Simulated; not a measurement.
# F on a Mo(110) slab cut from the Im-3m phase: a line through an energy map

Aim: follow the energy of F on a Mo(110) slab cut from the Im-3m phase (3 atoms of substrate and one adsorbate in a 1 × 1 cell) along one coordinate, position of F4 along the first surface vector, from above Mo3, with the other held at height of F4 above the plane of Mo3 = 2.27 Å.

The COD entry's cell or inner coordinates are ideal or old and differ from later refinements, so a difference from it is no clean test against experiment.

Method: DFT PBE, scalar-relativistic, plane waves, PAW.

7 further runs of the same task are left out: 7 set aside as unsound or not needed. Runs told in other sessions of the task aren't counted.

**1. The starting structure**

It takes space group Cmm2 (No. 35, orthorhombic). The conventional cell has a = 3.160 Å, b = 4.470 Å, c = 21.308 Å, α = 90.00°, β = 90.00°, γ = 90.00°. Around Mo (site symmetry mm2) lie 6 Mo at 2.67 to 2.74 Å. Mo (site symmetry mm2) is surrounded by 8 Mo at 2.67 to 2.74 Å. Mo (site symmetry mm2) has 1 F at 2.27 Å in its first shell of neighbours. F (site symmetry mm2) is surrounded by 1 Mo at 2.27 Å.

Coordinates:

```
CELL_PARAMETERS angstrom
2.73705 0.00000 0.00000
-0.91235 2.58051 0.00000
0.00000 0.00000 21.30824
ATOMIC_POSITIONS crystal
Mo 0.50000 0.50000 0.18772
Mo 0.00000 0.00000 0.28882
Mo 0.50000 0.50000 0.38991
F 0.50000 0.50000 0.49644
```

This is the geometry of the first run shown, built on a cell relaxed beforehand with the same method.

**2. Plan of the line**

Atoms count from 1 in the order of the input.

F is moved along a line over the surface and along the normal, above a rigid substrate.

- position of F4 along the first surface vector, from above Mo3: 6 values from 0.00 to 2.28 Å, periodic
- height of F4 above the plane of Mo3: 7 values from 1.17 to 3.87 Å

Nothing else is relaxed. Points are written as (first, second).

**3. The run at (0.00 Å, 2.27 Å)**

A dipole layer in the vacuum cancels the field that periodic copies would set up if the slab's two faces differ.

File input.yaml:

```yaml
crystal:
  lattice:
    - [2.7370454666, 0.0, 0.0]
    - [-0.9123484889, 2.5805112132, 0.0]
    - [0.0, 0.0, 21.3082440453]
  atoms:
    - { symbol: Mo, position: [0.5, 0.5, 0.187720771] }
    - { symbol: Mo, position: [0.0, 0.0, 0.2888166432] }
    - { symbol: Mo, position: [0.5, 0.5, 0.3899074944] }
    - { symbol: F, position: [0.5, 0.5, 0.4964390319], spin: 1.0 }
basis:
  ecutwfc: 420
kpoints:
  mp_grid: { grid: [10, 10, 1] }
hamiltonian:
  xc: pbe
  pseudopotentials: { kind: paw, paw: { folder: soft_1 } }
scf:
  occupations: { method: gaussian, width: 0.1 }
output:
  forces: true
  eigenvalues: true
  populations: true
magnetization:
  spin_polarized: true
efield:
  axis: 3
  dipole_correction: true
  ramp_width: 0.04
```

Launch:

```bash
> dft run input.yaml --threads 1 --pin off --max-ram 3072MiB --backend cpu --events-out ev --progress --plain --runs-dir out
```

Standard output, cut to the lines that bear on the results:

```text
Warning: RAYON_NUM_THREADS=1 ignored (pool sized by the plan → 1); use --threads N
[...]
Pseudopotentials: kind: paw
Pseudopotential: Mo, paw, valence charge 14, recommended cutoff 420 eV (normal), <dir>
Pseudopotential: F, paw, valence charge 7, recommended cutoff 420 eV (normal), <dir>
Functional definition: PBE
[...]
Crystal: 4 atoms, lattice volume = 150.500 Å³
Basis set: ecut = 420 eV, 2989 PW (Γ), exchange–correlation on 40×40×288 points (8 copies of the dense FFT grid, shifted against one another)
Bands: 30, of which v1, the nominal top of the filled ones, is band 25 counted from 1 (24 counted from 0)
Symmetry: 4 space group operations
k-points: 31 of 100
[...]
Starting moments: Σ|m| = 1 μB on 1 of 4 sites
[...]
WARN: the starting moments were not kept: the SCF closed with an absolute magnetisation of 2.3e-5 μB, where they sum to 1 μB in size (1 site). That is at most 0.1 of that sum. Measured as dr2_m measures the in/out step, that magnetisation stands 7.0e-11 eV from none, at or under the [...]
Free energy (F): -15673.282009 eV
[...]
E sigma→0 (E₀):  -15673.273143 eV
Entropy (-TS):   -0.017733 eV (-4.433 meV/atom)
Fermi energy:    1.900580 eV
Dipole field:    D = -0.266730 V/Å  (p = -0.221843 e·Å, saw-weighted, corrected)
Work function:   Φ+ = 10.2917 eV   Φ− = 4.6081 eV
Levels:          The Fermi level and band energies are counted from a zero that moves with the ramp; work functions are not
[...]
--- Forces (eV/Å), atoms counted from 1 ---
  atom   1  Mo     0.00000000     0.00000000     0.11351999
  atom   2  Mo    -0.00000000    -0.00000000    -0.56373579
  atom   3  Mo     0.00000000     0.00000000     4.66777632
  atom   4  F     -0.00000000     0.00000000    -4.21758391
[...]
--- Band table (eV; the first three rows and the last of 62) ---
[...]
--- Löwdin populations: 4 sites ---
  site symbol       q [e]    m [muB]
     0     Mo     13.9711     0.0000
     1     Mo     13.8803    -0.0000
     2     Mo     13.5919     0.0000
     3      F      7.3023     0.0000
  spilling = 0.005194 (of n_electrons = 49.000000)
```

Run time: 21 s. Hardware: 1 thread of Intel Xeon 6975P-C (Granite Rapids), shared host; peak memory 0.53 GiB.

Read from this run: work function 10.29 eV (top face), 4.61 eV (bottom face); dipole along +c -0.222 e·Å per cell.

**4. The run at (0.46 Å, 2.27 Å)**

input.yaml: that of step 3 with these lines changed.

```diff
@@ -9,3 +9,3 @@
     - { symbol: Mo, position: [0.5, 0.5, 0.3899074944] }
-    - { symbol: F, position: [0.5, 0.5, 0.4964390319], spin: 1.0 }
+    - { symbol: F, position: [0.6666666667, 0.5, 0.4964390319], spin: 1.0 }
 basis:
```

Launch:

```bash
> dft run input.yaml --threads 1 --pin off --max-ram 3072MiB --backend cpu --events-out ev --progress --plain --runs-dir out
```

Standard output:

```text
Warning: RAYON_NUM_THREADS=1 ignored (pool sized by the plan → 1); use --threads N
Engine: dft, x86_64-unknown-linux-gnu
[... 4 set-up lines as earlier in the session ...]
  parameter kappa = 0.804
  parameter beta = 0.06672455060314922
  exchange = pbe_x(kappa = kappa, mu = beta*pi^2/3)
  correlation = pbe_c(beta = beta)
Crystal: 4 atoms, lattice volume = 150.500 Å³
Basis set: ecut = 420 eV, 2989 PW (Γ), exchange–correlation on 40×40×288 points (8 copies of the dense FFT grid, shifted against one another)
Bands: 30, of which v1, the nominal top of the filled ones, is band 25 counted from 1 (24 counted from 0)
Symmetry: 1 space group operations
k-points: 52 of 100 (time reversal used)
Non-local potential: Mo, projectors of the file, l = 0: 3, l = 1: 2, l = 2: 2, l = 3: 1
Non-local potential: F, projectors of the file, l = 0: 2, l = 1: 2, l = 2: 1
PAW form: soft (Blöchl's): semilocal exchange-correlation on the pseudo side does not see the compensation charge
PAW one-centre angular grid: Mo, 590 points (default); XC on 64 Gauss nodes
PAW one-centre angular grid: F, 110 points (default); XC on 64 Gauss nodes
Initial density: superposition of atomic densities (neutral atoms: chi_scale 0, normalization atom)
Starting moments: Σ|m| = 1 μB on 1 of 4 sites
Initial wavefunctions: pseudopotential atomic-orbital guess
Functional: x = pbe(κ = 0.804, μ = 0.2195149727645171), c = pbe(β = 0.06672455060314922)
SCF iter   1: F=—  HF=-15675.238793 eV  |F-HF|=—  |Δ(HF+E_count)|=         —  Δρ=5.67e-2 (↑3.28e-2 ↓5.67e-2)  dr2=1.66e1  dr2_m=1.09e0  M=0.015 μB ∫|m|=0.127 μB  β_m=0.30  ethr=3.10e-3  p=0.000 e·Å  D=4.46e-7 V/Å  ΔV_dip=-0.00 eV  dr2_dipole=4.21e0  V_vac-E_F(+/−)=6.20/6.20 eV  ⟨swp⟩=7.7  Hψ=14842  notcnv=0
Mixer restart at iter 1: flushing history
efield: sawtooth ramp at fractional position 0.8221 (placed from the atoms, in the widest stretch of the axis that holds none; the zero of the levels goes with the place), width 0.0400; the density the first Hamiltonian is built on has a dipole p = 0.000 e·Å; the dipole correction subtracts the counter field D = 4.46e-7 V/Å, which shifts the + side's vacuum level by -0.00 eV against the − side's; the planar-averaged density in the ramp window peaks in size at 9.1e-7 e/Å³
preconditioner: auto → LDOS  [metal: Δε(μ)=0.022 eV  Ē_g=4.551 eV  σ=0.100 eV  W_gap=0.13  n_scr=14 (ndim 8)  ℏωp=14.5 eV  f_vac=0.544  D(μ)=2.50/eV (n_scr^D=10)]
spin=Collinear: LDOS preconditioning applied to the charge; magnetization (m = ρ↑ − ρ↓) channel mixes plain (no charge-response kernel on spin).
SCF iter   2: F=—  HF=-15673.640316 eV  |F-HF|=—  |Δ(HF+E_count)|=    1.60e0  Δρ=3.45e-2 (↑2.14e-2 ↓3.45e-2)  dr2=4.63e0  dr2_m=5.41e-1  M=0.025 μB ∫|m|=0.116 μB  β_m=0.48  ethr=3.10e-3  p=-0.082 e·Å  D=-9.84e-2 V/Å  ΔV_dip=2.10 eV  dr2_dipole=1.26e0  V_vac-E_F(+/−)=7.58/5.49 eV  ⟨swp⟩=3.8  Hψ=7867  notcnv=0  defer=66
density mixer auto → msr1: a metal under ldos (density of states about μ 1.72 of a free-electron gas's, 14 screened modes)
SCF iter   3: F=—  HF=-15673.136733 eV  |F-HF|=—  |Δ(HF+E_count)|=   5.04e-1  Δρ=9.45e-3 (↑9.45e-3 ↓8.09e-3)  dr2=2.50e-1  dr2_m=5.64e-2  M=0.033 μB ∫|m|=0.081 μB  β_m=0.61  ethr=3.10e-3  p=-0.203 e·Å  D=-2.44e-1 V/Å  ΔV_dip=5.19 eV  dr2_dipole=1.34e-2  V_vac-E_F(+/−)=9.93/4.73 eV  ⟨swp⟩=3.7  Hψ=8094  notcnv=0  defer=72
SCF iter   4: F=—  HF=-15673.152620 eV  |F-HF|=—  |Δ(HF+E_count)|=   1.59e-2  Δρ=4.32e-3 (↑3.30e-3 ↓4.32e-3)  dr2=6.69e-2  dr2_m=1.19e-2  M=0.021 μB ∫|m|=0.049 μB  β_m=0.80  ethr=5.11e-4  p=-0.214 e·Å  D=-2.57e-1 V/Å  ΔV_dip=5.48 eV  dr2_dipole=4.78e-3  V_vac-E_F(+/−)=10.19/4.71 eV  ⟨swp⟩=2.1  Hψ=4692  notcnv=0  defer=66
SCF iter   5: F=—  HF=-15673.160494 eV  |F-HF|=—  |Δ(HF+E_count)|=   7.87e-3  Δρ=1.33e-3 (↑1.33e-3 ↓5.76e-4)  dr2=3.09e-3  dr2_m=3.53e-4  M=0.006 μB ∫|m|=0.013 μB  β_m=0.72  ethr=1.36e-4  p=-0.218 e·Å  D=-2.62e-1 V/Å  ΔV_dip=5.59 eV  dr2_dipole=1.95e-6  V_vac-E_F(+/−)=10.25/4.66 eV  ⟨swp⟩=2.3  Hψ=4454  notcnv=0  defer=66
SCF iter   6: F=—  HF=-15673.160758 eV  |F-HF|=—  |Δ(HF+E_count)|=   2.64e-4  Δρ=3.18e-4 (↑2.33e-4 ↓3.18e-4)  dr2=1.36e-4  dr2_m=5.73e-5  M=0.004 μB ∫|m|=0.008 μB  β_m=0.86  ethr=6.31e-6  p=-0.220 e·Å  D=-2.65e-1 V/Å  ΔV_dip=5.64 eV  dr2_dipole=2.32e-7  V_vac-E_F(+/−)=10.28/4.64 eV  ⟨swp⟩=3.4  Hψ=6429  notcnv=0  defer=65
SCF iter   7: F=—  HF=-15673.160856 eV  |F-HF|=—  |Δ(HF+E_count)|=   9.81e-5  Δρ=1.10e-4 (↑1.10e-4 ↓8.15e-5)  dr2=6.39e-5  dr2_m=5.45e-6  M=0.002 μB ∫|m|=0.003 μB  β_m=0.78  ethr=2.77e-7  p=-0.221 e·Å  D=-2.65e-1 V/Å  ΔV_dip=5.66 eV  dr2_dipole=4.74e-6  V_vac-E_F(+/−)=10.28/4.63 eV  ⟨swp⟩=2.7  Hψ=6151  notcnv=0  defer=65
SCF iter   8: F=—  HF=-15673.160849 eV  |F-HF|=—  |Δ(HF+E_count)|=   6.38e-6  Δρ=4.60e-5 (↑4.60e-5 ↓2.18e-5)  dr2=7.53e-6  dr2_m=8.75e-7  M=0.001 μB ∫|m|=0.001 μB  β_m=0.85  ethr=1.30e-7  p=-0.221 e·Å  D=-2.66e-1 V/Å  ΔV_dip=5.66 eV  dr2_dipole=3.75e-7  V_vac-E_F(+/−)=10.28/4.62 eV  ⟨swp⟩=3.2  Hψ=6329  notcnv=0  defer=65
SCF iter   9: F=—  HF=-15673.160850 eV  |F-HF|=—  |Δ(HF+E_count)|=   1.19e-6  Δρ=1.71e-5 (↑1.71e-5 ↓1.50e-5)  dr2=3.49e-6  dr2_m=8.47e-8  M=0.000 μB ∫|m|=0.001 μB  β_m=0.74  ethr=1.54e-8  p=-0.221 e·Å  D=-2.66e-1 V/Å  ΔV_dip=5.66 eV  dr2_dipole=5.96e-10  V_vac-E_F(+/−)=10.28/4.62 eV  ⟨swp⟩=2.7  Hψ=5865  notcnv=0  defer=65
SCF iter  10: F=—  HF=-15673.160851 eV  |F-HF|=—  |Δ(HF+E_count)|=   1.44e-7  Δρ=9.77e-6 (↑9.77e-6 ↓8.02e-6)  dr2=5.06e-7  dr2_m=2.55e-8  M=0.000 μB ∫|m|=0.000 μB  β_m=0.67  ethr=7.12e-9  p=-0.221 e·Å  D=-2.66e-1 V/Å  ΔV_dip=5.66 eV  dr2_dipole=1.05e-8  V_vac-E_F(+/−)=10.28/4.62 eV  ⟨swp⟩=2.8  Hψ=5821  notcnv=0  defer=65
SCF iter  11: F=—  HF=-15673.160851 eV  |F-HF|=—  |Δ(HF+E_count)|=   2.65e-7  Δρ=2.54e-6 (↑2.54e-6 ↓2.39e-6)  dr2=8.38e-9  dr2_m=5.44e-9  M=0.000 μB ∫|m|=0.000 μB  β_m=0.77  ethr=1.03e-9  p=-0.221 e·Å  D=-2.66e-1 V/Å  ΔV_dip=5.66 eV  dr2_dipole=3.64e-11  V_vac-E_F(+/−)=10.28/4.62 eV  ⟨swp⟩=2.8  Hψ=5464  notcnv=0  defer=65
SCF iter  12: F=—  HF=-15673.160851 eV  |F-HF|=—  |Δ(HF+E_count)|=   7.21e-8  Δρ=1.35e-6 (↑1.31e-6 ↓1.35e-6)  dr2=1.24e-9  dr2_m=2.06e-9  M=0.000 μB ∫|m|=0.000 μB  β_m=0.89  ethr=1.71e-11  p=-0.221 e·Å  D=-2.66e-1 V/Å  ΔV_dip=5.66 eV  dr2_dipole=2.53e-11  V_vac-E_F(+/−)=10.28/4.62 eV  ⟨swp⟩=3.1  Hψ=6824  notcnv=0  defer=65
SCF iter  13: F=—  HF=-15673.160851 eV  |F-HF|=—  |Δ(HF+E_count)|=   1.34e-8  Δρ=7.11e-7 (↑6.89e-7 ↓7.11e-7)  dr2=1.93e-9  dr2_m=4.84e-10  M=0.000 μB ∫|m|=0.000 μB  β_m=0.87  ethr=2.53e-12  p=-0.221 e·Å  D=-2.66e-1 V/Å  ΔV_dip=5.66 eV  dr2_dipole=1.04e-10  V_vac-E_F(+/−)=10.28/4.62 eV  ⟨swp⟩=3.0  Hψ=6771  notcnv=0  defer=65
SCF iter  14: F=—  HF=-15673.160851 eV  |F-HF|=—  |Δ(HF+E_count)|=   1.10e-9  Δρ=3.06e-7 (↑3.06e-7 ↓2.37e-7)  dr2=4.04e-10  dr2_m=5.88e-11  M=0.000 μB ∫|m|=0.000 μB  β_m=0.86  ethr=2.53e-12  p=-0.221 e·Å  D=-2.66e-1 V/Å  ΔV_dip=5.66 eV  dr2_dipole=1.36e-11  V_vac-E_F(+/−)=10.28/4.62 eV  ⟨swp⟩=6.8  Hψ=14707  notcnv=0
SCF iter  15: F=-15673.160851 eV  HF=-15673.160851 eV  |F-HF|=1.02e-10  |Δ(HF+E_count)|=   1.01e-9  Δρ=8.97e-8 (↑7.95e-8 ↓8.97e-8)  dr2=5.93e-11  dr2_m=5.52e-12  M=0.000 μB ∫|m|=0.000 μB  ethr=1.00e-12  p=-0.221 e·Å  D=-2.66e-1 V/Å  ΔV_dip=5.66 eV  dr2_dipole=7.32e-12  V_vac-E_F(+/−)=10.28/4.62 eV  ⟨swp⟩=2.2  Hψ=6011  notcnv=0
SCF 1 converged in 15 iterations: F = -15673.160851 eV  dr2 = 5.93e-11
WARN: the starting moments were not kept: the SCF closed with an absolute magnetisation of 1.0e-5 μB, where they sum to 1 μB in size (1 site). That is at most 0.1 of that sum. Measured as dr2_m measures the in/out step, that magnetisation stands 1.8e-11 eV from none, at or under the dr2_threshold of 1.0e-7 eV: it is no larger than a step whose dr2_m would equal this threshold. The system may hold no moment; this SCF shows only that its start led to no more than that. To try another start: raise the starting moments (crystal.atoms[].spin, magnetization.per_species, magnetization.initial_magnetization, or on a non-collinear deck that types none of these the spinor_matrix: blocks that start its atoms; where the total moment is fixed, keep their sum and leave initial_magnetization as it is; typed ones take the place of any that the run laid by itself, positive ones on a crystal's lanthanoids without a Hubbard term where scf.initial_density.shell_occupations: [] is typed) or, if the notice of its spin-set hold's release reads "site moments contracting" or "site moments show no strong build", lengthen the hold (scf.mixing.spin_hold: { on: { confirm: 4 } }). Each may lead to a state that holds a moment. A second SCF, from the converged charge density, with the starting moments and any scf.initial_density.shell_occupations laid on it anew, would have followed, and was not run: the deck does not ask for one (magnetization.retry_lost_moments is false, the default). To let it run, set magnetization.retry_lost_moments: true and run the deck again, where that key's refused combinations let it; where memory then withholds it, that run's warning says so.
SCF converged after 15 iterations
Magnetization: 0.0000 μB (24.5000 up, 24.5000 down)
Absolute magnetization: 0.0000 μB (∫|ρ↑−ρ↓|, with the PAW one-centre terms)
Spin contamination: 0.0000 ħ² per cell (⟨S²⟩ above its minimum at these occupations)
Per-site moments (μB) at R_I (Å): [(4.5573528793110126e-7, 1.1020477297954832), (-1.016226085939337e-6, 1.1020121451455807), (4.043553609434438e-6, 0.9550951759697506), (1.308026859098565e-6, 0.9550951759697506)]
Free energy (F): -15673.160851 eV
Harris-Foulkes:  -15673.160851 eV  (|F-HF|=1.02e-10)
Internal energy: -15673.142305 eV  (E = F + TS)
E sigma→0 (E₀):  -15673.151578 eV
Entropy (-TS):   -0.018546 eV (-4.636 meV/atom)
Fermi energy:    1.910321 eV
Dipole field:    D = -0.265676 V/Å  (p = -0.220966 e·Å, saw-weighted, corrected)
Work function:   Φ+ = 10.2798 eV   Φ− = 4.6187 eV
Levels:          The Fermi level and band energies are counted from a zero that moves with the ramp; work functions are not
--- Per-component energies (eV) ---
  E_band       = -999.148772
  E_kinetic    = 1454.117881
  E_local      = -46409.207371  (includes V_loc(G=0)·N_el)
  E_nonlocal   = 533.034868
  E_hartree    = 22365.687833
  E_xc         = -601.055880
  E_vxc        = -751.568317  (∫ρ·V_xc dr)
  E_paw        = -9839.058983  (= ΣΔE_a)
  E_vpaw       = -550.414158  (= ΣTr[D̂ρ^β])
  E_aug_tail   = 0.000826  (compensation charges beyond the density's cutoff)
  E_efield     = 0.029353  (sawtooth field / dipole correction)
  E_vefield    = -6.488983  (∫n·V_field dr)
  E_ewald      = 16823.309169
  E_smearing   = -0.018546  (= −TS)
  E_closure    = -0.000000  (closes the sum)
  Σ components = -15673.160851   (vs F -15673.160851, Δ=0.00e0)
--- Forces (eV/Å), atoms counted from 1 ---
  atom   1  Mo     0.02173684     0.01948191     0.08806042
  atom   2  Mo    -0.13167086    -0.03100624    -0.45403484
  atom   3  Mo     0.56181484     0.06372502     4.39186904
  atom   4  F     -0.45188080    -0.05220031    -4.02590728
  max |Σ_I F_I| component: 1.27e-5 eV/Å
--- Band table (eV; the first three rows and the last of 104) ---
  k-point 0 ↑: bands = ["-59.4075", "-59.2403", "-59.0525", "-33.9082", "-33.3400", "-33.0640", "-32.8124", "-32.7928", "-32.7607", "-32.7007", "-32.5708", "-32.4687", "-18.3329", "-4.5376", "-3.1682", "-2.9694", "-1.3271", "-0.8750", "-0.3971", "0.4173", "0.6317", "0.9596", "1.0998", "1.5352", "1.7453", "2.7032", "3.1633", "3.2890", "3.3619", "3.5702"]
  k-point 1 ↑: bands = ["-59.3915", "-59.2290", "-59.0438", "-33.8797", "-33.3787", "-33.0737", "-32.9164", "-32.8382", "-32.7584", "-32.7220", "-32.6172", "-32.5070", "-18.3043", "-4.2313", "-2.8714", "-2.6695", "-1.2559", "-0.8548", "-0.3454", "0.3434", "0.4632", "0.7971", "1.1356", "1.5650", "1.6984", "2.0833", "2.9483", "3.0733", "3.3287", "3.5999"]
  k-point 2 ↑: bands = ["-59.3487", "-59.1995", "-59.0214", "-33.8099", "-33.5093", "-33.2044", "-33.0675", "-32.9400", "-32.8827", "-32.7369", "-32.7057", "-32.5336", "-18.2283", "-3.4855", "-2.2206", "-2.1364", "-1.1463", "-0.8007", "-0.1608", "0.0414", "0.1265", "0.4710", "0.9238", "1.4904", "1.7052", "1.9742", "2.8976", "3.0486", "3.2567", "3.5544"]
  k-point 51 ↓: bands = ["-59.1685", "-59.0273", "-58.8550", "-34.0439", "-33.8034", "-33.5621", "-33.5399", "-33.5308", "-33.2718", "-33.1345", "-33.0160", "-32.7288", "-17.8514", "-3.1962", "-2.9590", "-2.7975", "-2.0909", "-1.1010", "-0.9278", "-0.2429", "0.1554", "0.6818", "1.7936", "2.5172", "2.9666", "3.4875", "4.8129", "5.0629", "5.3045", "5.8531"]
--- Löwdin populations: 4 sites ---
  site symbol       q [e]    m [muB]
     0     Mo     13.9709     0.0000
     1     Mo     13.8761    -0.0000
     2     Mo     13.5869     0.0000
     3      F      7.3099     0.0000
  spilling = 0.005229 (of n_electrons = 49.000000)
```

Run time: 38 s. Hardware: 1 thread of Intel Xeon 6975P-C (Granite Rapids), shared host; peak memory 0.63 GiB.

From the log: work function 10.28 eV (top face), 4.62 eV (bottom face); dipole along +c -0.221 e·Å per cell.

(Part 1 of 4 ends here.)
